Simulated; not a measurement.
**SmHfW: from a guess to a relaxed structure**

Aim: relax a trial structure of SmHfW and see where it ends.

Method: DFT PBE, scalar-relativistic, plane waves, PAW; 4f electrons in the core of a trivalent norm-conserving potential.

### Step 1. The system as given

Symmetry: P4/mmm, No. 123, tetragonal system. Conventional cell: a = 3.794 Å, b = 3.794 Å, c = 4.002 Å, α = 90.00°, β = 90.00°, γ = 90.00°. Sm (site symmetry 4/mmm) is surrounded by 4 Hf at 2.68 Å. Hf (site symmetry 4/mmm) is surrounded by 2 W at 2.00 Å. W (site symmetry 4/mmm) is surrounded by 2 Hf at 2.00 Å.

As a file:

```xyz
3
Lattice="3.7945 0.0000 0.0000 0.0000 3.7945 0.0000 0.0000 0.0000 4.0020" Properties=species:S:1:pos:R:3 pbc="T T T"
Sm    0.0000    0.0000    0.0000
Hf    1.8972    1.8972    0.0000
W     1.8972    1.8972    2.0010
```

Recipe of the guess: species swapped into a database cell of MgNiH (P4/mmm, No. 123), with Sm on the Mg sites, W on the Ni sites and Hf on the H sites. Its size is a rough estimate.

### Step 2. A first look at the guess

input.yaml

```yaml
crystal:
  lattice:
    - [3.79445939, 0.0, 0.0]
    - [0.0, 3.79445939, 0.0]
    - [0.0, 0.0, 4.00200056]
  atoms:
    - { symbol: Sm, position: [0.0, 0.0, 0.0] }
    - { symbol: Hf, position: [0.5, 0.5, 0.0] }
    - { symbol: W, position: [0.5, 0.5, 0.5] }
basis:
  ecutwfc: 690
kpoints:
  mp_grid: { grid: [4, 4, 4] }
hamiltonian:
  xc: pbe
  pseudopotentials:
    kind: paw
    paw: { Sm: "pseudopotentials/pbe/nc/lanthanide_3plus/Sm.nc.paw" }
scf:
  occupations: { method: gaussian, width: 0.1 }
  lower_state_search: "off"
output:
  forces: true
  stress: true
  eigenvalues: true
```

Run with:

```sh
> dft run input.yaml --threads 1 --pin off --max-ram 2560MiB --backend cpu --events-out ev --progress --plain --runs-dir out
```

Output (excerpt; [...] marks lines left out):

```text
[...]
SCF converged after 10 iterations
Free energy (F): -27184.444503 eV
[...]
E sigma→0 (E₀):  -27184.439515 eV
Entropy (-TS):   -0.009975 eV (-3.325 meV/atom)
Fermi energy:    19.782721 eV
[...]
--- Forces (eV/Å), atoms counted from 1 ---
  atom   1  Sm    -0.00000000    -0.00000000     0.00000000
  atom   2  Hf     0.00000000     0.00000000     0.00000000
  atom   3  W      0.00000000     0.00000000     0.00000000
[...]
--- Stress (GPa, compression-positive) ---
       31.675092       0.000000       0.000000
        0.000000      31.675092       0.000000
        0.000000       0.000000     193.110959
  P = ⅓ Tr σ = 85.4870 GPa (854.870 kbar)
--- Band table (eV; the first three rows and the last of 18) ---
[...]
```

Wall time 9.2 s (1 thread of Arm Neoverse N1, shared host); peak memory 0.38 GiB.

From the probe: pressure 85.5 GPa, largest force 0.00 eV/Å, gap on this mesh none (metal). A guess like this is first relaxed loosely on the coarse mesh.

### Step 3. Coarse relaxation

input.yaml, as its differences from that of step 2:

```diff
@@ -25 +25,6 @@
   eigenvalues: true
+relax:
+  adjacent_minimum: "off"
+  f_tol: 0.04
+  max_steps: 70
+  cell: { stress_tol: 0.4 }
```

Run with:

```sh
> dft run input.yaml --threads 1 --pin off --max-ram 2560MiB --backend cpu --events-out ev --progress --plain --runs-dir out
```

Output:

```text
Warning: RAYON_NUM_THREADS=1 ignored (pool sized by the plan → 1); use --threads N
Sm: read from a norm-conserving record beside PAW files; such a site has no one-centre terms, and under a hybrid no exact exchange with its core (scaled_semilocal), whatever hamiltonian.pseudopotentials.frozen_core_exchange says
Engine: dft, aarch64-unknown-linux-gnu
Pseudopotentials: kind: paw
Pseudopotential: Sm, nc, valence charge 11, recommended cutoff 680.284656 eV (normal), <dir>
Pseudopotential: Hf, paw, valence charge 26, recommended cutoff 420 eV (normal), Hf.paw
Pseudopotential: W, paw, valence charge 14, recommended cutoff 420 eV (normal), W.paw
Functional definition: PBE
  parameter kappa = 0.804
  parameter beta = 0.06672455060314922
  exchange = pbe_x(kappa = kappa, mu = beta*pi^2/3)
  correlation = pbe_c(beta = beta)
Crystal: 3 atoms, lattice volume = 57.620 Å³
Basis set: ecut = 690 eV, 2365 PW (Γ), exchange–correlation on 72×72×72 points (8 copies of the dense FFT grid, shifted against one another)
Bands: 31, of which v1, the nominal top of the filled ones, is band 26 counted from 1 (25 counted from 0)
Symmetry: 16 space group operations
Space group: P4/mmm (ITA 123), of the structure as read, at distance tolerance 3.9e-5 Å
k-points: 18 of 64
Non-local potential: Sm, projectors of the file, l = 0: 2, l = 1: 2, l = 2: 2, l = 3: 1
Non-local potential: Hf, projectors of the file, l = 0: 3, l = 1: 2, l = 2: 2, l = 3: 3
Non-local potential: W, projectors of the file, l = 0: 3, l = 1: 2, l = 2: 2, l = 3: 1
PAW form: soft (Blöchl's): semilocal exchange-correlation on the pseudo side does not see the compensation charge
PAW one-centre angular grid: Hf, 590 points (default); XC on 64 Gauss nodes
PAW one-centre angular grid: W, 590 points (default); XC on 64 Gauss nodes
Initial density: superposition of atomic densities (chi_scale 0.1, normalization cell, long waves kept (reshape's long-wave potential 0.00 eV rms))
Initial wavefunctions: pseudopotential atomic-orbital guess
Functional: x = pbe(κ = 0.804, μ = 0.2195149727645171), c = pbe(β = 0.06672455060314922)
SCF iter   1: F=—  HF=-27191.054178 eV  |F-HF|=—  |Δ(HF+E_count)|=         —  Δρ=1.56e-1  dr2=3.47e1  ethr=3.10e-3  ⟨swp⟩=4.9  Hψ=2449  notcnv=0
preconditioner: auto → Kerker (q_TF=auto, 2.673 Å⁻¹)  [metal: Δε(μ)=0.075 eV  Ē_g=13.413 eV  σ=0.100 eV  W_gap=0.41  n_scr=18 (ndim 8)  ℏωp=28.1 eV  f_vac=0.000  D(μ)=2.21/eV (n_scr^D=18)]
SCF iter   2: F=—  HF=-27185.279259 eV  |F-HF|=—  |Δ(HF+E_count)|=    5.77e0  Δρ=4.85e-2  dr2=2.30e0  ethr=3.10e-3  ⟨swp⟩=3.6  Hψ=1349  notcnv=0  defer=18
preconditioner: auto → Resta (q_TF=auto, 2.673 Å⁻¹)  ε∞=6.7  [insulator: Δε(μ)=0.106 eV  Ē_g=11.883 eV  σ=0.100 eV  W_gap=0.54  n_scr=18 (ndim 8)  ℏωp=28.3 eV  f_vac=0.000  D(μ)=2.65/eV (n_scr^D=26)  ε∞_Penn≈6.7]
SCF iter   3: F=—  HF=-27184.702988 eV  |F-HF|=—  |Δ(HF+E_count)|=   5.76e-1  Δρ=2.64e-2  dr2=6.08e-1  ethr=3.10e-3  ⟨swp⟩=3.1  Hψ=1197  notcnv=0  defer=15
SCF iter   4: F=—  HF=-27184.500120 eV  |F-HF|=—  |Δ(HF+E_count)|=   2.03e-1  Δρ=1.64e-2  dr2=2.32e-1  ethr=1.19e-3  ⟨swp⟩=2.4  Hψ=1108  notcnv=0  defer=16
SCF iter   5: F=—  HF=-27184.447308 eV  |F-HF|=—  |Δ(HF+E_count)|=   5.28e-2  Δρ=3.52e-3  dr2=1.12e-2  ethr=4.55e-4  ⟨swp⟩=2.1  Hψ=892  notcnv=0  defer=16
SCF iter   6: F=—  HF=-27184.444960 eV  |F-HF|=—  |Δ(HF+E_count)|=   2.35e-3  Δρ=1.46e-3  dr2=1.47e-3  ethr=2.20e-5  ⟨swp⟩=2.3  Hψ=984  notcnv=0  defer=14
SCF iter   7: F=—  HF=-27184.444502 eV  |F-HF|=—  |Δ(HF+E_count)|=   4.58e-4  Δρ=3.31e-4  dr2=7.31e-5  ethr=2.88e-6  ⟨swp⟩=2.1  Hψ=882  notcnv=0  defer=14
SCF iter   8: F=—  HF=-27184.444506 eV  |F-HF|=—  |Δ(HF+E_count)|=   4.24e-6  Δρ=1.03e-4  dr2=6.23e-6  ethr=1.43e-7  ⟨swp⟩=2.0  Hψ=982  notcnv=0  defer=14
SCF iter   9: F=—  HF=-27184.444503 eV  |F-HF|=—  |Δ(HF+E_count)|=   2.88e-6  Δρ=1.99e-5  dr2=1.66e-7  ethr=1.22e-8  ⟨swp⟩=2.5  Hψ=897  notcnv=0  defer=14
SCF iter  10: F=-27184.444503 eV  HF=-27184.444503 eV  |F-HF|=5.46e-11  |Δ(HF+E_count)|=   1.60e-8  Δρ=4.43e-6  dr2=9.38e-9  ethr=1.96e-10  ⟨swp⟩=10.7  Hψ=2937  notcnv=0
SCF 1 converged in 10 iterations: F = -27184.444503 eV  dr2 = 9.38e-9
relax step   1: F+E_penalty+E_count = -27184.44450305 eV  Δ(F+E_penalty+E_count) = +0.000e0 eV  max|allowed force component| = 4.128e-29 eV/Å  Δτ_max = 0.0000 Å  P = +85.487 GPa  Ω = 57.620 Å³  (10 SCF iters, dr2 threshold 1.00e-7 eV, accepted)
Crystal: 3 atoms, lattice volume = 61.495 Å³
Basis set: ecut = 690 eV, 2549 PW (Γ), exchange–correlation on 72×72×72 points (8 copies of the dense FFT grid, shifted against one another)
Initial density: handed on by an earlier stage of this run
Initial wavefunctions: those handed on with the density
iter 1 solved again at ethr=2.80e-4 eV; its pass at ethr=3.10e-3 eV (dr2=1.43e-1 eV) is discarded
SCF iter   1: F=—  HF=-27187.395618 eV  |F-HF|=—  |Δ(HF+E_count)|=         —  Δρ=1.05e-2  dr2=1.44e-1  ethr=2.80e-4  ⟨swp⟩=1.7  Hψ=3342  notcnv=0
preconditioner: auto → Resta (q_TF=auto, 2.645 Å⁻¹)  ε∞=6.7  [insulator: Δε(μ)=0.220 eV  Ē_g=11.368 eV  σ=0.100 eV  W_gap=0.77  n_scr=18 (ndim 8)  ℏωp=27.2 eV  f_vac=0.000  D(μ)=0.80/eV (n_scr^D=2)  ε∞_Penn≈6.7]
SCF iter   2: F=—  HF=-27187.362372 eV  |F-HF|=—  |Δ(HF+E_count)|=   3.32e-2  Δρ=5.34e-3  dr2=3.03e-2  ethr=2.80e-4  ⟨swp⟩=2.1  Hψ=762  notcnv=0
SCF iter   3: F=—  HF=-27187.353197 eV  |F-HF|=—  |Δ(HF+E_count)|=   9.18e-3  Δρ=1.77e-3  dr2=3.15e-3  ethr=5.95e-5  ⟨swp⟩=2.0  Hψ=1083  notcnv=0
SCF iter   4: F=—  HF=-27187.351741 eV  |F-HF|=—  |Δ(HF+E_count)|=   1.46e-3  Δρ=7.63e-4  dr2=2.42e-4  ethr=6.18e-6  ⟨swp⟩=2.3  Hψ=1031  notcnv=0  defer=1
SCF iter   5: F=—  HF=-27187.351468 eV  |F-HF|=—  |Δ(HF+E_count)|=   2.72e-4  Δρ=2.83e-4  dr2=3.48e-5  ethr=4.75e-7  ⟨swp⟩=2.7  Hψ=950  notcnv=0  defer=1
SCF iter   6: F=—  HF=-27187.351468 eV  |F-HF|=—  |Δ(HF+E_count)|=   1.22e-7  Δρ=5.17e-5  dr2=1.54e-6  ethr=6.82e-8  ⟨swp⟩=2.0  Hψ=976  notcnv=0  defer=1
SCF iter   7: F=-27187.351468 eV  HF=-27187.351468 eV  |F-HF|=8.15e-8  |Δ(HF+E_count)|=   1.58e-7  Δρ=1.12e-5  dr2=8.60e-8  ethr=5.88e-10  ⟨swp⟩=8.6  Hψ=2854  notcnv=0
SCF 2 converged in 7 iterations: F = -27187.351468 eV  dr2 = 8.60e-8
relax step   2: F+E_penalty+E_count = -27187.35146784 eV  Δ(F+E_penalty+E_count) = -2.907e0 eV  max|allowed force component| = 1.525e-29 eV/Å  Δτ_max = 0.0000 Å  P = +55.819 GPa  Ω = 61.495 Å³  energy of the carried Pulay correction = -1.580e-4 eV  (7 SCF iters, dr2 threshold 3.00e-7 eV, accepted)
Crystal: 3 atoms, lattice volume = 66.805 Å³
Basis set: ecut = 690 eV, 2783 PW (Γ), exchange–correlation on 72×72×72 points (8 copies of the dense FFT grid, shifted against one another)
iter 1 solved again at ethr=4.04e-4 eV; its pass at ethr=3.10e-3 eV (dr2=2.06e-1 eV) is discarded
SCF iter   1: F=—  HF=-27189.293877 eV  |F-HF|=—  |Δ(HF+E_count)|=         —  Δρ=1.19e-2  dr2=2.10e-1  ethr=4.04e-4  ⟨swp⟩=1.6  Hψ=3188  notcnv=0
preconditioner: auto → Kerker (q_TF=auto, 2.608 Å⁻¹)  [metal: Δε(μ)=0.046 eV  Ē_g=11.073 eV  σ=0.100 eV  W_gap=0.25  n_scr=18 (ndim 8)  ℏωp=26.1 eV  f_vac=0.000  D(μ)=1.47/eV (n_scr^D=6)]
SCF iter   2: F=—  HF=-27189.255544 eV  |F-HF|=—  |Δ(HF+E_count)|=   3.83e-2  Δρ=6.91e-3  dr2=6.62e-2  ethr=4.04e-4  ⟨swp⟩=2.0  Hψ=650  notcnv=0
SCF iter   3: F=—  HF=-27189.238833 eV  |F-HF|=—  |Δ(HF+E_count)|=   1.67e-2  Δρ=2.75e-3  dr2=9.18e-3  ethr=1.30e-4  ⟨swp⟩=2.0  Hψ=913  notcnv=0
SCF iter   4: F=—  HF=-27189.233167 eV  |F-HF|=—  |Δ(HF+E_count)|=   5.67e-3  Δρ=1.74e-3  dr2=3.58e-3  ethr=1.80e-5  ⟨swp⟩=2.0  Hψ=1083  notcnv=0  defer=1
SCF iter   5: F=—  HF=-27189.232196 eV  |F-HF|=—  |Δ(HF+E_count)|=   9.70e-4  Δρ=6.46e-4  dr2=5.10e-4  ethr=7.03e-6  ⟨swp⟩=2.0  Hψ=776  notcnv=0  defer=1
SCF iter   6: F=—  HF=-27189.232058 eV  |F-HF|=—  |Δ(HF+E_count)|=   1.39e-4  Δρ=1.96e-4  dr2=4.41e-5  ethr=1.00e-6  ⟨swp⟩=2.0  Hψ=857  notcnv=0  defer=1
SCF iter   7: F=—  HF=-27189.232041 eV  |F-HF|=—  |Δ(HF+E_count)|=   1.65e-5  Δρ=4.15e-5  dr2=2.99e-6  ethr=8.65e-8  ⟨swp⟩=2.0  Hψ=843  notcnv=0  defer=1
SCF iter   8: F=-27189.232040 eV  HF=-27189.232040 eV  |F-HF|=6.28e-8  |Δ(HF+E_count)|=   1.10e-6  Δρ=1.13e-5  dr2=1.10e-7  ethr=5.88e-10  ⟨swp⟩=7.8  Hψ=3164  notcnv=0
SCF 3 converged in 8 iterations: F = -27189.232040 eV  dr2 = 1.10e-7
relax step   3: F+E_penalty+E_count = -27189.23203992 eV  Δ(F+E_penalty+E_count) = -1.881e0 eV  max|allowed force component| = 6.179e-29 eV/Å  Δτ_max = 0.0000 Å  P = +32.285 GPa  Ω = 66.805 Å³  energy of the carried Pulay correction = -3.586e-4 eV  (8 SCF iters, dr2 threshold 3.00e-7 eV, accepted)
[... 14 lines left out ...]
relax step   4: F+E_penalty+E_count = -27190.38254617 eV  Δ(F+E_penalty+E_count) = -1.151e0 eV  max|allowed force component| = 2.367e-29 eV/Å  Δτ_max = 0.0000 Å  P = +14.805 GPa  Ω = 73.982 Å³  energy of the carried Pulay correction = -6.044e-4 eV  (9 SCF iters, dr2 threshold 3.00e-7 eV, accepted)
[... 13 lines left out ...]
relax step   5: F+E_penalty+E_count = -27190.82219059 eV  Δ(F+E_penalty+E_count) = -4.396e-1 eV  max|allowed force component| = 1.189e-28 eV/Å  Δτ_max = 0.0000 Å  P = +3.304 GPa  Ω = 83.592 Å³  energy of the carried Pulay correction = -8.952e-4 eV  (9 SCF iters, dr2 threshold 3.00e-7 eV, accepted)
[... 13 lines left out ...]
relax step   6: F+E_penalty+E_count = -27190.88012586 eV  Δ(F+E_penalty+E_count) = -5.794e-2 eV  max|allowed force component| = 7.363e-30 eV/Å  Δτ_max = 0.0000 Å  P = -0.154 GPa  Ω = 85.174 Å³  energy of the carried Pulay correction = -9.392e-4 eV  (8 SCF iters, dr2 threshold 3.00e-7 eV, accepted)
[... 12 lines left out ...]
relax step   7: F+E_penalty+E_count = -27190.88706902 eV  Δ(F+E_penalty+E_count) = -6.943e-3 eV  max|allowed force component| = 1.893e-29 eV/Å  Δτ_max = 0.0000 Å  P = -0.051 GPa  Ω = 85.765 Å³  energy of the carried Pulay correction = -9.555e-4 eV  (7 SCF iters, dr2 threshold 3.00e-7 eV, accepted)
[... 12 lines left out ...]
relax step   8: F+E_penalty+E_count = -27190.92482763 eV  Δ(F+E_penalty+E_count) = -3.776e-2 eV  max|allowed force component| = 1.157e-29 eV/Å  Δτ_max = 0.0000 Å  P = +0.551 GPa  Ω = 85.765 Å³  stress off target by 8.76e-1 GPa  SCF on the basis re-selected at this cell (its energy is not comparable with the rows above)  (7 SCF iters)
[... 11 lines left out ...]
relax step   9: F+E_penalty+E_count = -27190.92607414 eV  Δ(F+E_penalty+E_count) = -1.247e-3 eV  max|allowed force component| = 2.156e-29 eV/Å  Δτ_max = 0.0000 Å  P = -0.005 GPa  Ω = 86.523 Å³  energy of the carried Pulay correction = -1.069e-5 eV  (6 SCF iters, dr2 threshold 3.00e-7 eV, accepted)
iter 1 solved again at ethr=7.88e-8 eV; its pass at ethr=3.10e-3 eV (dr2=4.02e-5 eV) is discarded
SCF iter   1: F=—  HF=-27190.926160 eV  |F-HF|=—  |Δ(HF+E_count)|=         —  Δρ=2.21e-5  dr2=1.98e-7  ethr=7.88e-8  ⟨swp⟩=4.3  Hψ=3980  notcnv=0
preconditioner: auto → Kerker (q_TF=auto, 2.498 Å⁻¹)  [metal: Δε(μ)=0.019 eV  Ē_g=10.686 eV  σ=0.100 eV  W_gap=0.11  n_scr=26 (ndim 8)  ℏωp=22.9 eV  f_vac=0.000  D(μ)=4.41/eV (n_scr^D=40)]
SCF iter   2: F=—  HF=-27190.926084 eV  |F-HF|=—  |Δ(HF+E_count)|=   7.63e-5  Δρ=1.25e-5  dr2=1.07e-7  ethr=3.88e-10  ⟨swp⟩=2.3  Hψ=981  notcnv=0
SCF iter   3: F=—  HF=-27190.926085 eV  |F-HF|=—  |Δ(HF+E_count)|=   9.85e-7  Δρ=4.82e-6  dr2=3.08e-8  ethr=2.10e-10  ⟨swp⟩=2.8  Hψ=1071  notcnv=0
SCF iter   4: F=—  HF=-27190.926085 eV  |F-HF|=—  |Δ(HF+E_count)|=   1.67e-7  Δρ=4.12e-6  dr2=6.76e-9  ethr=6.04e-11  ⟨swp⟩=2.6  Hψ=962  notcnv=0
iter 5 did not close the SCF: its close was put off for the readings that it lacked (scf_convergence_deferred on its scf_iter line)
SCF iter   5: F=-27190.926085 eV  HF=-27190.926085 eV  |F-HF|=4.58e-10  |Δ(HF+E_count)|=   1.55e-7  Δρ=7.67e-7  dr2=6.44e-10  ethr=1.33e-11  ⟨swp⟩=2.0  Hψ=995  notcnv=0
SCF iter   6: F=-27190.926085 eV  HF=-27190.926085 eV  |F-HF|=5.09e-11  |Δ(HF+E_count)|=  7.86e-10  Δρ=2.45e-7  dr2=1.15e-10  ethr=1.26e-12  ⟨swp⟩=3.5  Hψ=2034  notcnv=0
SCF 10 converged in 6 iterations: F = -27190.926085 eV  dr2 = 1.15e-10
relax step  10: F+E_penalty+E_count = -27190.92608484 eV  Δ(F+E_penalty+E_count) = -1.070e-5 eV  max|allowed force component| = 1.946e-29 eV/Å  Δτ_max = 0.0000 Å  P = -0.006 GPa  Ω = 86.523 Å³  stress off target by 1.43e-2 GPa  SCF on the basis re-selected at this cell (its energy is not comparable with the rows above)  (6 SCF iters)
basis re-selected at this cell: Δ(F+E_penalty+E_count) = -1.070e-5 eV, ΔP = -0.000 GPa vs the last step (what re-selecting the basis moved, of the pressure what is left beyond the Pulay correction that the steps carried, after the strain that the cell walked since its last selection, with what the two solves' SCF thresholds leave and, on support functions, any second-order correction that the steps lacked; it is no measure of the basis error at this ecutwfc). This SCF's stress stands 1.43e-2 GPa from its target on what of the cell is left free (relax.cell.stress_tol is 4.00e-1 GPa) and its largest allowed force component is 1.95e-29 eV/Å (relax.f_tol is 4.00e-2 eV/Å): within both
SCF converged after 6 iterations
Free energy (F): -27190.926085 eV
Harris-Foulkes:  -27190.926085 eV  (|F-HF|=5.09e-11)
Internal energy: -27190.904040 eV  (E = F + TS)
E sigma→0 (E₀):  -27190.915063 eV
Entropy (-TS):   -0.022044 eV (-7.348 meV/atom)
Fermi energy:    12.284455 eV
--- Per-component energies (eV) ---
  E_band       = -435.174280
  E_kinetic    = 1138.050977
  E_local      = -9005.594087  (includes V_loc(G=0)·N_el)
  E_nonlocal   = -1204.911387
  E_hartree    = 4018.663179
  E_xc         = -836.606578
  E_vxc        = -689.087584  (∫ρ·V_xc dr)
  E_paw        = -15494.100770  (= ΣΔE_a)
  E_vpaw       = 1289.041364  (= ΣTr[D̂ρ^β])
  E_aug_tail   = -0.000007  (compensation charges beyond the density's cutoff)
  E_ewald      = -5806.405368
  E_smearing   = -0.022044  (= −TS)
  E_closure    = 0.000000  (closes the sum)
  Σ components = -27190.926085   (vs F -27190.926085, Δ=0.00e0)
--- Forces (eV/Å), atoms counted from 1 ---
  atom   1  Sm    -0.00000000    -0.00000000     0.00000000
  atom   2  Hf     0.00000000     0.00000000     0.00000000
  atom   3  W      0.00000000     0.00000000     0.00000000
  max |Σ_I F_I| component: 5.60e-29 eV/Å
--- Stress (GPa, compression-positive) ---
       -0.014271       0.000000       0.000000
        0.000000      -0.014271       0.000000
        0.000000       0.000000       0.011299
  P = ⅓ Tr σ = -0.0057 GPa (-0.057 kbar)
--- Band table (eV; the first three rows and the last of 18) ---
  k-point 0: bands = ["-61.4671", "-49.0349", "-28.4220", "-25.9569", "-25.7343", "-25.7343", "-17.8478", "-17.8478", "-17.5688", "-7.8184", "-7.8184", "-7.8114", "0.9457", "0.9457", "0.9793", "0.9804", "0.9892", "0.9892", "0.9956", "6.8625", "9.5496", "9.6896", "10.1323", "10.1323", "11.1212", "11.1650", "12.8647", "13.5908", "15.1224", "16.1219", "16.1219"]
  k-point 1: bands = ["-61.4667", "-49.0379", "-28.4218", "-25.8626", "-25.7331", "-25.7331", "-17.8530", "-17.8530", "-17.7783", "-7.8229", "-7.8178", "-7.8178", "0.9457", "0.9457", "0.9744", "0.9789", "0.9799", "0.9823", "0.9823", "7.5457", "9.9089", "10.4685", "10.6706", "10.7280", "10.7280", "11.2758", "12.3792", "13.3209", "14.4904", "14.4904", "14.7955"]
  k-point 2: bands = ["-61.4664", "-49.0410", "-28.4217", "-25.7645", "-25.7318", "-25.7318", "-17.9889", "-17.8581", "-17.8581", "-7.8343", "-7.8171", "-7.8171", "0.9457", "0.9457", "0.9564", "0.9756", "0.9756", "0.9786", "0.9794", "8.6481", "9.3862", "10.2238", "11.4761", "11.8283", "12.2049", "12.2049", "12.5053", "12.5053", "13.0104", "13.1281", "13.7566"]
  k-point 17: bands = ["-61.4662", "-49.0402", "-28.4142", "-25.7637", "-25.7371", "-25.7371", "-17.9841", "-17.8886", "-17.8886", "-7.8908", "-7.8908", "-7.8141", "0.9383", "0.9383", "0.9572", "0.9748", "0.9748", "0.9793", "0.9829", "10.6783", "10.6823", "10.6823", "11.4471", "11.4471", "11.7118", "12.1923", "12.8983", "13.4981", "13.5143", "14.5123", "15.4036"]
--- Relaxed structure (8 steps of the walk, 8 accepted, 2 SCFs on fresh bases) ---
  F+E_penalty+E_count = -27190.92608484 eV   max|allowed force component| = 1.946e-29 eV/Å   (the final SCF, on the basis selected at the relaxed cell)
  cell:  # Å, volume = 86.5234 Å³
    - [4.216924872806171, -4.730111907988041e-34, 0.0]
    - [-4.730111907988041e-34, 4.216924872806171, 0.0]
    - [0.0, 0.0, 4.865663204628748]
  atoms:
    - { symbol: Sm, position: [1.119795947209306e-35, -4.584926231657431e-37, 0.0] }
    - { symbol: Hf, position: [0.5, 0.5, 0.0] }
    - { symbol: W, position: [0.5, 0.5, 0.5] }
```

Wall time 93 s (1 thread of Arm Neoverse N1, shared host); peak memory 0.44 GiB.

Relaxation path:

| step | E - E(step 1) (eV/cell) | largest force component (eV/Å) | pressure (GPa) | volume (Å³) |
| --- | --- | --- | --- | --- |
| 1 | 0.0000 | 0.0000 | 85.49 | 57.62 |
| 2 | -2.9070 | 0.0000 | 55.82 | 61.49 |
| 3 | -4.7875 | 0.0000 | 32.28 | 66.81 |
| 4 | -5.9380 | 0.0000 | 14.80 | 73.98 |
| 5 | -6.3777 | 0.0000 | 3.30 | 83.59 |
| 6 | -6.4356 | 0.0000 | -0.15 | 85.17 |
| 7 | -6.4426 | 0.0000 | -0.05 | 85.76 |
| 8 | -6.4803 | 0.0000 | 0.55 | 85.76 |
| 9 | -6.4816 | 0.0000 | -0.01 | 86.52 |
| 10 | -6.4816 | 0.0000 | -0.01 | 86.52 |

Step 1 is the start. Steps 8, 10 each repeat the geometry before them on a plane-wave basis chosen anew, so the energy can jump there without any move.

|  | before | after | change |
| --- | --- | --- | --- |
| a (Å) | 3.794 | 4.217 | +11.1 % |
| b (Å) | 3.794 | 4.217 | +11.1 % |
| c (Å) | 4.002 | 4.866 | +21.6 % |
| volume (Å³/atom) | 19.21 | 28.84 | +50.2 % |
| shortest distance (Å) | 2.001 | 2.433 | +21.6 % |
| space group (0.01 Å) | P4/mmm | P4/mmm | same |

Forces and stress were held to the start's 16 operations: a distortion of lower symmetry was not tested.

(Continued in part 2 of 2.)
